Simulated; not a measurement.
# FH9O12Si3Sn: a spread of methods and bases, part 2 of 2

Gaussian basis; the settings change from run to run.

## Step 7: r2SCAN/def2-TZVPD

Input file in.yaml:

```yaml
crystal:
  periodic: [false, false, false]
  atoms:
    - {symbol: O, position_ang: [-0.447703, -1.912582, -2.270933]}
    - {symbol: Si, position_ang: [0.397685, -0.710917, -3.000165]}
    - {symbol: O, position_ang: [1.933241, -1.246225, -3.047234]}
    - {symbol: O, position_ang: [-0.160168, -0.409391, -4.492774]}
    - {symbol: O, position_ang: [0.225836, 0.661366, -2.132924]}
    - {symbol: Sn, position_ang: [0.783743, 1.145745, -0.356451]}
    - {symbol: F, position_ang: [2.377261, 2.137532, -0.606848]}
    - {symbol: O, position_ang: [-0.484194, 2.267013, 0.552658]}
    - {symbol: Si, position_ang: [-0.851954, 2.147069, 2.148572]}
    - {symbol: O, position_ang: [-1.774270, 3.404117, 2.579472]}
    - {symbol: O, position_ang: [0.493522, 2.128969, 3.067045]}
    - {symbol: O, position_ang: [-1.671783, 0.756266, 2.422634]}
    - {symbol: O, position_ang: [1.217743, -0.333436, 0.819293]}
    - {symbol: Si, position_ang: [0.096957, -1.516992, 1.025012]}
    - {symbol: O, position_ang: [-1.243044, -1.017838, 0.214880]}
    - {symbol: O, position_ang: [-0.198038, -1.755801, 2.596361]}
    - {symbol: O, position_ang: [0.588166, -2.906603, 0.320364]}
    - {symbol: H, position_ang: [0.070778, -2.615257, -1.861063]}
    - {symbol: H, position_ang: [2.553685, -0.801349, -3.625975]}
    - {symbol: H, position_ang: [-0.736433, 0.347270, -4.605600]}
    - {symbol: H, position_ang: [-1.400935, 4.283401, 2.511137]}
    - {symbol: H, position_ang: [1.048368, 1.346563, 3.045510]}
    - {symbol: H, position_ang: [-2.134756, 0.379593, 1.666072]}
    - {symbol: H, position_ang: [-1.307116, -1.353229, -0.696695]}
    - {symbol: H, position_ang: [-0.693520, -1.038108, 3.012466]}
    - {symbol: H, position_ang: [1.316941, -3.387184, 0.715217]}
basis:
  gaussian: {orbitals: def2-TZVPD}
hamiltonian: {xc: {name: r2SCAN}}
```

Started as:

```sh
dft run in.yaml --threads 6 --pin off --events-out ev --progress --plain --max-ram 174080MiB --backend cuda --devices 0, --max-vram 75GiB
```

The log of the run:

```text
Functional definition: r2SCAN
  name "r2SCAN"
  cite "Furness, Kaplan, Ning, Perdew & Sun, J. Phys. Chem. Lett. 11, 8208 (2020) doi:10.1021/acs.jpclett.0c02405"
  cite "Furness, Kaplan, Ning, Perdew & Sun, J. Phys. Chem. Lett. 11, 9248 (2020) doi:10.1021/acs.jpclett.0c03077"
  parent r2scan
  parameter k0 = 0.174
  parameter k1 = 0.065
  parameter a1 = 4.9479
  exchange = r2scan_x(k0 = k0, k1 = k1, a1 = a1)
  correlation = r2scan_c
4093 factors; their error is unknown
mean field evaluation 1: about -56861.3303 eV, gradient 1.9e2 eV
mean field evaluation 2: about -56746.2320 eV, gradient 3.1e2 eV
mean field evaluation 4: about -56913.7925 eV, gradient 2.0e1 eV
mean field evaluation 8: about -56914.4500 eV, gradient 2.0e-1 eV
mean field evaluation 16: about -56914.4212 eV, gradient 7.0e-3 eV
mean field -56914.42119881 eV, -2091.5664010761 hartree, gradient 1.2e-5 eV, S^2 0.000000; 0 other end points of the search recorded, 0 dependent functions left out
reference -56914.42123752 eV, -2091.5664024987 hartree; 89, 89 occupied and 697, 697 virtual orbitals, 4093 factors
Total energy: -56914.42123752 eV, -2091.5664024987 hartree
```

Run time: 6 s. Hardware: 1 × H100 with 6 threads of AMD EPYC 7R13, shared host; peak host memory 2.4 GiB.

## Step 8: CAM-B3LYP/def2-mTZVPP

This run has a grid of angular degree 47.

Changes to in.yaml since step 7:

```diff
@@ -30,3 +30,3 @@
 basis:
-  gaussian: {orbitals: def2-TZVPD}
-hamiltonian: {xc: {name: r2SCAN}}
+  gaussian: {orbitals: def2-mTZVPP, final_grid: {core_spheres: 20, valence_spheres: 16, degree: 47}}
+hamiltonian: {xc: {name: CAM-B3LYP}}
```

The command is unchanged.

The log of the run (excerpt; [...] marks lines left out):

```text
Functional definition: CAM-B3LYP
  name "CAM-B3LYP"
  cite "Yanai, Tew & Handy, Chem. Phys. Lett. 393, 51 (2004) doi:10.1016/j.cplett.2004.06.011"
  cite "Iikura, Tsuneda, Yanai & Hirao, J. Chem. Phys. 115, 3540 (2001) doi:10.1063/1.1383587"
  cite "Becke, Phys. Rev. A 38, 3098 (1988) doi:10.1103/PhysRevA.38.3098"
  cite "Lee, Yang & Parr, Phys. Rev. B 37, 785 (1988) doi:10.1103/PhysRevB.37.785"
  cite "Vosko, Wilk & Nusair, Can. J. Phys. 58, 1200 (1980) doi:10.1139/p80-159"
[...]
  # Exact exchange under (alpha + beta erf(omega r))/r, Becke's under what is left of 1/r.
[...]
3609 factors; their error is unknown
1323 factors; integrals over basis functions are off by at most 6.9e-6 eV
[...]
mean field -56916.64173334 eV, -2091.6480042148 hartree, gradient 5.4e-5 eV, S^2 0.000000; 0 other end points of the search recorded, 0 dependent functions left out
reference -56916.64193247 eV, -2091.6480115329 hartree; 89, 89 occupied and 385, 385 virtual orbitals, 3609 factors
Total energy: -56916.64193247 eV, -2091.6480115329 hartree
```

Wall time 3.5 s (1 × H100 with 6 threads of AMD EPYC 7R13, shared host); peak host memory 2.4 GiB.

## Step 9: B2PLYP/ANO-RCC-VTZP

Options: high accuracy.

Changes to in.yaml since step 8:

```diff
@@ -30,3 +30,4 @@
 basis:
-  gaussian: {orbitals: def2-mTZVPP, final_grid: {core_spheres: 20, valence_spheres: 16, degree: 47}}
-hamiltonian: {xc: {name: CAM-B3LYP}}
+  gaussian: {orbitals: ANO-RCC-VTZP}
+hamiltonian: {xc: {name: B2PLYP}}
+accuracy: high
```

The command is unchanged.

The log of the run (excerpt; [...] marks lines left out):

```text
Functional definition: B2PLYP
  name "B2PLYP"
  cite "Grimme, J. Chem. Phys. 124, 034108 (2006) doi:10.1063/1.2148954"
  cite "Becke, Phys. Rev. A 38, 3098 (1988) doi:10.1103/PhysRevA.38.3098"
  cite "Lee, Yang & Parr, Phys. Rev. B 37, 785 (1988) doi:10.1103/PhysRevB.37.785"
[...]
13331 factors; integrals over basis functions are off by at most 4.8e-9 eV
[...]
mean field -219160.42859786 eV, -8053.9971986975 hartree, gradient 7.5e-8 eV, S^2 0.000000; 0 other end points of the search recorded, 0 dependent functions left out
46 core orbitals not correlated: weight in the atoms' cores, before any rotation towards them, 1.000 or more for the frozen orbitals, at most 0.000 for the correlated occupied ones
reference -219160.42864634 eV, -8053.9972004789 hartree; 57, 57 occupied and 583, 583 virtual orbitals, 13331 factors
second order -130.33648304 eV of doubles, -0.00000000 eV of singles
Total energy: -219195.61949676 eV, -8055.2904403787 hartree
Relativity: scalar
```

Wall time 2.3 min (1 × H100 with 6 threads of AMD EPYC 7R13, shared host); peak host memory 27 GiB.

## Step 10: The runs in one table

| level | charge | multiplicity | geometry | functions | energy (eV) | time |
| --- | --- | --- | --- | --- | --- | --- |
| HSE06/def2-TZVP | 1 | 2 | shaken, point charge | 618 | -56859.568 | 34 s |
| RPA/ANO-RCC-VTZP | 0 | 3 | shaken | 686 | -219090.490 | 92 s |
| r2SCAN0/STO-3G | 0 | 1 | scaled | 128 | -212724.783 | 8.5 s |
| wB97X-V/def2-TZVP | -1 | 2 | relaxed | 618 | -56913.446 | 11 s |
| revPBE0/def2-SVP | 0 | 1 | shaken | 307 | -56801.598 | 2.8 s |
| r2SCAN/def2-TZVPD | 0 | 1 | relaxed | 786 | -56914.421 | 6 s |
| CAM-B3LYP/def2-mTZVPP | 0 | 1 | relaxed | 474 | -56916.642 | 3.5 s |
| B2PLYP/ANO-RCC-VTZP | 0 | 1 | relaxed | 686 | -219195.619 | 2.3 min |

## Step 11: What came out

The summary covers parts 1 to 2.

```
                                         quantity                         value
                                             runs                             8
                                         quickest       revPBE0/def2-SVP, 2.8 s
                                          slowest  B2PLYP/ANO-RCC-VTZP, 2.3 min
spread of total energies, same state and geometry                   162281.2 eV
```

In words: Run time spans a factor of 50, from revPBE0/def2-SVP to B2PLYP/ANO-RCC-VTZP. The jobs differ in tasks and options as well as level. Total energies at one charge and spin differ by 162281 eV between levels, so only differences within one level mean anything. Some of these runs are scalar-relativistic and others not, which shifts the totals of all-electron atoms past neon by eV; core potentials, where a basis has them, take the core out of the total altogether.
